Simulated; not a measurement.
# C6H14Ge: single points with varied inputs, part 2 of 2

Gaussian basis; the settings change from run to run. The steps go on from the part before.

### 7 wB97/def2-SVP

Set apart from the defaults: density fitting with def2-universal-jkfit, high accuracy.

The input, in.yaml:

```yaml
crystal:
  periodic: [false, false, false]
  atoms:
    - {symbol: C, position_ang: [1.694791, -0.898558, 0.902394]}
    - {symbol: C, position_ang: [0.999632, -1.035945, -0.452507]}
    - {symbol: C, position_ang: [1.410890, -2.318230, -1.158916]}
    - {symbol: Ge, position_ang: [-0.971810, -1.005042, -0.059247]}
    - {symbol: C, position_ang: [-1.194799, 0.929786, 0.459628]}
    - {symbol: C, position_ang: [-2.670875, 1.306805, 0.498055]}
    - {symbol: C, position_ang: [-0.374482, 1.959395, -0.303179]}
    - {symbol: H, position_ang: [1.351854, -1.657791, 1.616920]}
    - {symbol: H, position_ang: [2.777386, -1.038884, 0.801964]}
    - {symbol: H, position_ang: [1.530476, 0.081457, 1.357353]}
    - {symbol: H, position_ang: [1.264069, -0.174182, -1.074515]}
    - {symbol: H, position_ang: [1.131344, -3.201335, -0.575083]}
    - {symbol: H, position_ang: [0.935344, -2.417142, -2.138562]}
    - {symbol: H, position_ang: [2.495678, -2.359836, -1.313603]}
    - {symbol: H, position_ang: [-0.827580, 0.895596, 1.501150]}
    - {symbol: H, position_ang: [-3.094732, 1.346592, -0.510709]}
    - {symbol: H, position_ang: [-2.821535, 2.294761, 0.947910]}
    - {symbol: H, position_ang: [-3.263302, 0.586039, 1.067907]}
    - {symbol: H, position_ang: [0.698916, 1.772628, -0.235551]}
    - {symbol: H, position_ang: [-0.555745, 2.970280, 0.081028]}
    - {symbol: H, position_ang: [-0.639920, 1.974203, -1.365438]}
basis:
  gaussian: {orbitals: def2-SVP, fitting: {mean_field: def2-universal-jkfit}}
hamiltonian: {xc: {name: wB97}}
accuracy: high
output: {forces: true}
```

Launch:

```console
dft run in.yaml --threads 2 --pin off --events-out ev --progress --plain --max-ram 32768MiB --backend cpu
```

What it wrote, cut to the lines that bear on the results:

```text
Functional definition: wB97
  name "wB97"
  cite "Chai & Head-Gordon, J. Chem. Phys. 128, 084106 (2008) doi:10.1063/1.2834918"
  cite "Becke, J. Chem. Phys. 107, 8554 (1997) doi:10.1063/1.475007"
[...]
  # The coefficients of nought are those of the uniform gas.
[...]
      + integral(e_c_pw_opposite_spin*poly(b97_u_opposite, 1, cos1, cos2, cos3, cos4))
968 factors; integrals over basis functions are off by at most 2.4e-1 eV
968 factors; integrals over basis functions are off by at most 5.6e-7 eV
[...]
mean field -62959.24993566 eV, -2313.7097598231 hartree, gradient 3.4e-8 eV, S^2 0.000000; 0 other end points of the search recorded, 0 dependent functions left out
[...]
reference -62959.24993443 eV, -2313.7097597780 hartree; 41, 41 occupied and 145, 145 virtual orbitals, 968 factors
Total energy: -62959.24993443 eV, -2313.7097597780 hartree
[...]
Atom 11 at     1.131344    -3.201335    -0.575083 Å, force    -0.089263    -0.292829     0.190851 eV/Å
Atom 12 at     0.935344    -2.417142    -2.138562 Å, force    -0.148840    -0.044578    -0.320721 eV/Å
Atom 13 at     2.495678    -2.359836    -1.313603 Å, force     0.318079    -0.024173    -0.054453 eV/Å
Atom 14 at    -0.827580     0.895596     1.501150 Å, force     0.099353     0.007673     0.291647 eV/Å
Atom 15 at    -3.094732     1.346592    -0.510709 Å, force    -0.144194     0.012658    -0.326923 eV/Å
Atom 16 at    -2.821535     2.294761     0.947910 Å, force    -0.059006     0.292696     0.137260 eV/Å
Atom 17 at    -3.263302     0.586039     1.067907 Å, force    -0.208476    -0.226478     0.189692 eV/Å
Atom 18 at     0.698916     1.772628    -0.235551 Å, force     0.382910    -0.059591     0.022880 eV/Å
Atom 19 at    -0.555745     2.970280     0.081028 Å, force    -0.045519     0.296675     0.109848 eV/Å
Atom 20 at    -0.639920     1.974203    -1.365438 Å, force    -0.074750     0.008932    -0.350693 eV/Å
Dipole moment:     0.158728     0.174722    -0.002709 e Å
```

Run time: 41 s. Hardware: 2 threads of AMD EPYC 7R13, shared host.

Largest force 0.521 eV/Å, dipole 1.13 D.

### 8 SVWN5/6-31G

This run has atoms shaken by 0.08 Å.

The input, in.yaml:

```yaml
crystal:
  periodic: [false, false, false]
  atoms:
    - {symbol: C, position_ang: [1.846592, -0.750766, 0.978779]}
    - {symbol: C, position_ang: [0.997183, -1.054042, -0.336692]}
    - {symbol: C, position_ang: [1.599053, -2.248514, -1.009033]}
    - {symbol: Ge, position_ang: [-1.067179, -0.955835, -0.071407]}
    - {symbol: C, position_ang: [-1.191261, 0.975242, 0.508006]}
    - {symbol: C, position_ang: [-2.507910, 1.316169, 0.500256]}
    - {symbol: C, position_ang: [-0.468199, 1.996409, -0.214380]}
    - {symbol: H, position_ang: [1.277707, -1.581918, 1.574867]}
    - {symbol: H, position_ang: [2.743275, -1.091940, 0.741572]}
    - {symbol: H, position_ang: [1.469194, 0.150131, 1.401421]}
    - {symbol: H, position_ang: [1.203834, -0.193443, -1.028880]}
    - {symbol: H, position_ang: [1.044072, -3.391871, -0.546971]}
    - {symbol: H, position_ang: [1.104489, -2.431188, -2.111808]}
    - {symbol: H, position_ang: [2.514657, -2.124185, -1.360202]}
    - {symbol: H, position_ang: [-0.863448, 0.880038, 1.484674]}
    - {symbol: H, position_ang: [-3.183177, 1.331695, -0.609468]}
    - {symbol: H, position_ang: [-2.701818, 2.359882, 1.005846]}
    - {symbol: H, position_ang: [-3.189609, 0.639602, 1.013804]}
    - {symbol: H, position_ang: [0.508764, 1.684487, -0.291274]}
    - {symbol: H, position_ang: [-0.554741, 2.910585, -0.084838]}
    - {symbol: H, position_ang: [-0.559354, 2.079471, -1.354805]}
basis:
  gaussian: {orbitals: 6-31G}
hamiltonian: {xc: {name: SVWN5}}
```

The command is unchanged.

What it wrote:

```text
Functional definition: SVWN5
  name "SVWN5"
  cite "Dirac, Proc. Camb. Phil. Soc. 26, 376 (1930) doi:10.1017/S0305004100016108"
  cite "Slater, Phys. Rev. 81, 385 (1951) doi:10.1103/PhysRev.81.385"
  cite "Vosko, Wilk & Nusair, Can. J. Phys. 58, 1200 (1980) doi:10.1139/p80-159"
  exchange = slater_x
  correlation = vwn5_c
1460 factors; integrals over basis functions are off by at most 2.1e-4 eV
mean field evaluation 1: about -62778.5111 eV, gradient 1.0e2 eV
mean field evaluation 2: about -62661.4135 eV, gradient 2.0e2 eV
mean field evaluation 4: about -62803.6470 eV, gradient 1.9e1 eV
mean field evaluation 8: about -62804.6341 eV, gradient 6.1e-1 eV
mean field evaluation 16: about -62804.5989 eV, gradient 3.8e-4 eV
mean field -62804.59887234 eV, -2308.0264380723 hartree, gradient 2.8e-5 eV, S^2 0.000000; 0 other end points of the search recorded, 0 dependent functions left out
reference -62804.59890674 eV, -2308.0264393365 hartree; 41, 41 occupied and 70, 70 virtual orbitals, 1460 factors
Total energy: -62804.59890674 eV, -2308.0264393365 hartree
```

Wall time 1.9 s (2 threads of AMD EPYC 7R13, shared host).

### 9 SPW92/cc-pVDZ

Set apart from the defaults: atoms shaken by 0.08 Å.

The input, in.yaml:

```yaml
crystal:
  periodic: [false, false, false]
  atoms:
    - {symbol: C, position_ang: [1.739498, -1.018600, 0.938084]}
    - {symbol: C, position_ang: [0.842988, -1.158472, -0.467246]}
    - {symbol: C, position_ang: [1.347319, -2.320500, -1.112650]}
    - {symbol: Ge, position_ang: [-0.989173, -1.097562, -0.149036]}
    - {symbol: C, position_ang: [-1.324192, 0.963393, 0.430026]}
    - {symbol: C, position_ang: [-2.655068, 1.334792, 0.584804]}
    - {symbol: C, position_ang: [-0.222113, 2.046583, -0.118745]}
    - {symbol: H, position_ang: [1.398010, -1.645113, 1.661582]}
    - {symbol: H, position_ang: [2.533373, -1.021415, 0.714185]}
    - {symbol: H, position_ang: [1.597092, 0.059290, 1.351030]}
    - {symbol: H, position_ang: [1.190917, -0.187318, -1.202230]}
    - {symbol: H, position_ang: [1.194015, -3.295111, -0.602380]}
    - {symbol: H, position_ang: [1.025842, -2.510845, -2.170841]}
    - {symbol: H, position_ang: [2.251616, -2.374714, -1.299718]}
    - {symbol: H, position_ang: [-0.795164, 0.756548, 1.553105]}
    - {symbol: H, position_ang: [-3.026126, 1.495177, -0.608699]}
    - {symbol: H, position_ang: [-2.880077, 2.321098, 0.950311]}
    - {symbol: H, position_ang: [-3.289158, 0.698496, 1.165259]}
    - {symbol: H, position_ang: [0.742206, 1.797499, -0.331542]}
    - {symbol: H, position_ang: [-0.491055, 2.946692, -0.056400]}
    - {symbol: H, position_ang: [-0.586743, 2.076962, -1.510695]}
basis:
  gaussian: {orbitals: cc-pVDZ}
hamiltonian: {xc: {name: SPW92}}
output: {forces: true}
```

Launched as before.

What it wrote, cut to the lines that bear on the results:

```text
Functional definition: SPW92
  name "SPW92"
  cite "Dirac, Proc. Camb. Phil. Soc. 26, 376 (1930) doi:10.1017/S0305004100016108"
  cite "Slater, Phys. Rev. 81, 385 (1951) doi:10.1103/PhysRev.81.385"
  cite "Perdew & Wang, Phys. Rev. B 45, 13244 (1992) doi:10.1103/PhysRevB.45.13244"
[...]
2267 factors; their error is unknown
[...]
mean field -62811.41192275 eV, -2308.2768130568 hartree, gradient 4.3e-5 eV, S^2 0.000000; 0 other end points of the search recorded, 0 dependent functions left out
[...]
reference -62811.41196138 eV, -2308.2768144765 hartree; 41, 41 occupied and 140, 140 virtual orbitals, 2267 factors
Total energy: -62811.41196138 eV, -2308.2768144765 hartree
Atom 0 at     1.739498    -1.018600     0.938084 Å, force   -21.535484     5.071070     1.979646 eV/Å
Atom 1 at     0.842988    -1.158472    -0.467246 Å, force     3.572813     4.441639     0.992598 eV/Å
[...]
Atom 11 at     1.194015    -3.295111    -0.602380 Å, force    -0.575469    -0.056487     0.331401 eV/Å
Atom 12 at     1.025842    -2.510845    -2.170841 Å, force    -0.853359     0.148094     0.206030 eV/Å
Atom 13 at     2.251616    -2.374714    -1.299718 Å, force    10.496076     0.213128    -1.382577 eV/Å
Atom 14 at    -0.795164     0.756548     1.553105 Å, force    -1.062240     0.050799    -1.755636 eV/Å
Atom 15 at    -3.026126     1.495177    -0.608699 Å, force     0.055307    -0.643741     2.597638 eV/Å
Atom 16 at    -2.880077     2.321098     0.950311 Å, force     0.195785     1.430754     0.720007 eV/Å
Atom 17 at    -3.289158     0.698496     1.165259 Å, force    -0.844346    -1.296927     0.277110 eV/Å
Atom 18 at     0.742206     1.797499    -0.331542 Å, force     3.562536    -1.093659     0.169306 eV/Å
Atom 19 at    -0.491055     2.946692    -0.056400 Å, force    -2.048698     8.593136     1.651789 eV/Å
Atom 20 at    -0.586743     2.076962    -1.510695 Å, force     0.818797    -0.189057     3.103026 eV/Å
Dipole moment:     0.316455     0.063554     0.033912 e Å
```

It took 3.2 s on 2 threads of AMD EPYC 7R13, shared host.

Largest force 22.213 eV/Å, dipole 1.56 D.

### 10 All runs side by side

```tsv
level	charge	multiplicity	geometry	functions	energy (eV)	time
r2SCAN50/6-31G*	0	1	relaxed	153	-62953.984	6 s
r2SCANh/aug-pcseg-2	0	3	relaxed	657	-62965.408	19 s
B3LYP/def2-TZVPP	0	1	relaxed	430	-62972.102	11 s
LC-wPBE/STO-3G	0	1	relaxed	62	-62227.216	13 s
wB97M-V/def2-SVPD	1	2	relaxed	270	-62941.665	5.8 min
wB97/def2-SVP	0	1	relaxed	186	-62959.250	41 s
SVWN5/6-31G	0	1	shaken	111	-62804.599	1.9 s
SPW92/cc-pVDZ	0	1	shaken	181	-62811.412	3.2 s
```

### 11 Outcome

The summary covers parts 1 to 2.

| quantity | value |
| --- | --- |
| runs | 8 |
| quickest | SVWN5/6-31G, 1.9 s |
| slowest | wB97M-V/def2-SVPD, 5.8 min |
| spread of total energies, same state and geometry | 744.9 eV |
| dipole, same state and geometry | 0.55 to 1.13 D |

**Reading.** wB97M-V/def2-SVPD took 187 times as long as SVWN5/6-31G. The jobs differ in tasks and options as well as level. The totals spread over 745 eV; they can't be compared across methods or bases. At the PBE0-D4/def2-TZVP geometry and in the same state, runs without warnings or point charges leave forces up to 3.10 eV/Å (LC-wPBE/STO-3G), against 22.2 eV/Å where the atoms were moved. At that geometry and state the dipole changes by 105 % between the lowest and highest value.
